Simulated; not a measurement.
**NaTlO (P6_3mc): point defect (interstitial) in a supercell, by script**

What does a point defect do in NaTlO (P6_3mc)? Aim: a point defect (interstitial) in a supercell, for NaTlO (P6_3mc), run from a script.

All numbers are computed with the Python package of the program. Level of theory: DFT PBE, plane waves, PAW.

### 1 The structure

It takes space group P6_3mc (No. 186, hexagonal). Conventional cell: a = 3.484 Å, b = 3.484 Å, c = 11.395 Å, α = 90.00°, β = 90.00°, γ = 120.00°. Na (site symmetry 3m) is surrounded by 3 O at 2.29 Å. Tl (site symmetry 3m) has 3 O at 2.47 Å as nearest neighbours. Around O (site symmetry 3m) lie 3 Na at 2.29 Å and 3 Tl at 2.47 Å.

The script reads natlo.extxyz:

```xyz
6
Lattice="3.48438662 0.0 0.0 -1.74219331 3.01756733 0.0 0.0 0.0 11.39459163" Properties=species:S:1:pos:R:3 pbc="T T T"
Na    1.74219333    1.00585577   10.18545784
Na   -0.00000002    2.01171156    4.48816203
Tl   -0.00000002    2.01171156    1.31857109
Tl    1.74219333    1.00585577    7.01586691
O     0.00000000    0.00000000   11.28515433
O     0.00000000    0.00000000    5.58785851
```

### 2 Script

Input file defect_natlo.py:

```python
# -*- coding: utf-8 -*-
"""An interstitial in a supercell of NaTlO, against the perfect cell."""

from dataclasses import dataclass

import dft as az
import numpy as np


@dataclass
class RunConfig:
    xc: str = "PBE"
    cutoff_ev: int = 550
    kgrid: tuple[int, ...] = (3, 3, 1)
    occupations: str = "fermi_dirac"
    smearing_width: float = 0.02


settings = RunConfig()


def main():
    xtal = az.Crystal.from_extxyz("natlo.extxyz")
    host = xtal.supercell(1, 2, 1)
    defective = host.interstitial("C", at=(0.0, 0.0, 0.25))

    def settled(structure):
        return (
            structure.calculation()
            .functional(settings.xc)
            .pseudopotentials("paw")
            .basis(settings.cutoff_ev)
            .kpoints(*settings.kgrid, center="gamma")
            .occupations(settings.occupations, width=settings.smearing_width)
            .band_table()
        )


    perfect = settled(host).run(threads=1).report
    base = settled(defective).forces()
    out = base.run(threads=1)
    data = out.report

    n_host, n_defect = len(perfect["lattice"]["sites"]), len(data["lattice"]["sites"])
    print(f"perfect cell: {n_host} atoms, F = {perfect['free_energy_ev']:.4f} eV")
    print(f"defect cell:  {n_defect} atoms, F = {data['free_energy_ev']:.4f} eV")
    # chemical potentials are still to be added to this difference
    print(f"difference {data['free_energy_ev'] - perfect['free_energy_ev']:.4f} eV (no chemical potentials)")

    for site in out.lattice.sites:
        print(f"{site.symbol:2s}", " ".join(f"{v:8.4f}" for v in site.position_ang))

    for label, run in (("perfect", perfect), ("defect", data)):
        levels, filled = np.array(run["eigenvalues_ev"][0]), np.array(run["occupations"][0])
        top = int(np.argmin(np.abs(levels - run["fermi_energy_ev"])))
        window = slice(max(top - 3, 0), top + 4)
        print(label, "levels near E_F at the first k-point:", ", ".join(f"{e - run['fermi_energy_ev']:.2f} ({f:.2f})" for e, f in zip(levels[window], filled[window])))


if __name__ == "__main__":
    main()
```

### 3 What the engine is handed

The package turns the script's settings into the engine's input (first run):

```yaml
crystal:
  lattice:
    - [3.48438662, 0.0, 0.0]
    - [-1.74219331, 3.01756733, 0.0]
    - [0.0, 0.0, 11.39459163]
  atoms:
    - { symbol: Na, position: [0.6666666713019153, 0.33333333112404817, 0.8938852896828211] }
    - { symbol: Na, position: [0.3333333286980848, 0.6666666688759519, 0.3938852901216258] }
    - { symbol: Tl, position: [0.3333333286980848, 0.6666666688759519, 0.11571902994122484] }
    - { symbol: Tl, position: [0.6666666713019153, 0.33333333112404817, 0.6157190303800294] }
    - { symbol: O, position: [0.0, 0.0, 0.9903956803759538] }
    - { symbol: O, position: [0.0, 0.0, 0.4903956799371493] }
  supercell: [1, 2, 1]
basis:
  ecutwfc: 550.0
kpoints:
  mp_grid:
    grid: [3, 3, 1]
    shift: [0.0, 0.0, 0.0]
hamiltonian:
  xc: pbe
  pseudopotentials:
    kind: paw
scf:
  occupations:
    method: fermi_dirac
    width: 0.02
output:
  eigenvalues: true
```

### 4 Running it

Run with:

```
> python defect_natlo.py
```

Output:

```text
perfect cell: 12 atoms, F = -53993.1415 eV
defect cell:  13 atoms, F = -54238.4229 eV
difference -245.2815 eV (no chemical potentials)
Na   1.7422   1.0059  10.1855
Na   0.0000   2.0117   4.4882
Tl   0.0000   2.0117   1.3186
Tl   1.7422   1.0059   7.0159
O    0.0000   0.0000  11.2852
O    0.0000   0.0000   5.5879
Na   0.0000   4.0234  10.1855
Na  -1.7422   5.0293   4.4882
Tl  -1.7422   5.0293   1.3186
Tl   0.0000   4.0234   7.0159
O   -1.7422   3.0176  11.2852
O   -1.7422   3.0176   5.5879
C    0.0000   0.0000   2.8486
perfect levels near E_F at the first k-point: -1.11 (2.00), -1.08 (2.00), -0.66 (2.00), 0.48 (0.00), 1.37 (0.00), 2.08 (0.00), 2.46 (0.00)
defect levels near E_F at the first k-point: -1.46 (2.00), -1.11 (2.00), -0.40 (2.00), 0.13 (0.00), 0.76 (0.00), 1.11 (0.00), 1.55 (0.00)
```

Wall time 18 s (1 thread of Arm Neoverse V1, shared host); peak memory 0.6 GiB.

### 5 Inputs of later runs

The engine's inputs for the other runs:

Run 2, against run 1:

```diff
@@ -13,0 +14,2 @@
+  defects:
+    - { interstitial: { symbol: C, position: [0.0, 0.0, 0.25] } }
@@ -28,0 +31 @@
+  forces: true
```

### 6 What the script built

Run 2 starts from these 13 atoms:

```xyz
13
Lattice="3.484 0.000 0.000 -3.484 6.035 0.000 0.000 0.000 11.395" Properties=species:S:1:pos:R:3 pbc="T T T"
Na    1.742    1.006   10.185
Na    0.000    2.012    4.488
Tl    0.000    2.012    1.319
Tl    1.742    1.006    7.016
O     0.000    0.000   11.285
O     0.000    0.000    5.588
Na    0.000    4.023   10.185
Na   -1.742    5.029    4.488
Tl   -1.742    5.029    1.319
Tl    0.000    4.023    7.016
O    -1.742    3.018   11.285
O    -1.742    3.018    5.588
C     0.000    0.000    2.849
```

Lines on the test bed's own set-up are left out of the output.

A comment line of the script is reworded here; the code is as run.

### 7 The runs side by side

One row for each of the 2 runs:

| run | system | space group | energy (eV/atom) | SCF cycles | CPU time (s) |
| --- | --- | --- | --- | --- | --- |
| 1 | NaTlO (12 atoms) | P6_3mc | -4499.4285 | 7 | 7.6 |
| 2 | Na4Tl4CO4 (13 atoms) | Pm | -4172.1864 | 10 | 9.3 |

Energies are free energies F = E - TS of the smeared occupations. Totals carry meaning only in balanced differences at one level of theory.

### 8 Results

```
                 quantity                         value
            runs compared                             2
perfect cell (as printed)  12 atoms, F = -53993.1415 eV
 defect cell (as printed)  13 atoms, F = -54238.4229 eV
```

**Reading.** A formation energy would need chemical potentials for the atoms added or removed, which the two totals don't give. The cell is small, so the defect feels its images. Reading the output:
- The computed bands are complete only to about 4.6 eV above the Fermi level.
- The atoms stand at ideal sites; relaxing them can change energy and levels by an eV or more.
- The difference holds no chemical potentials.
- In a crystal with a gap the Fermi level's place inside it depends on smearing and mesh.
- This cell is a computed structure, which may not be the phase found in nature.
- The supercell is small, so the defect meets its images and the energies aren't those of an isolated defect; a partly filled defect level may also lower its energy by spin or distortion. For a charged cell the difference holds no correction, alignment or term for the electrons' reservoir. Spin-orbit coupling is left out, though heavy elements are present.
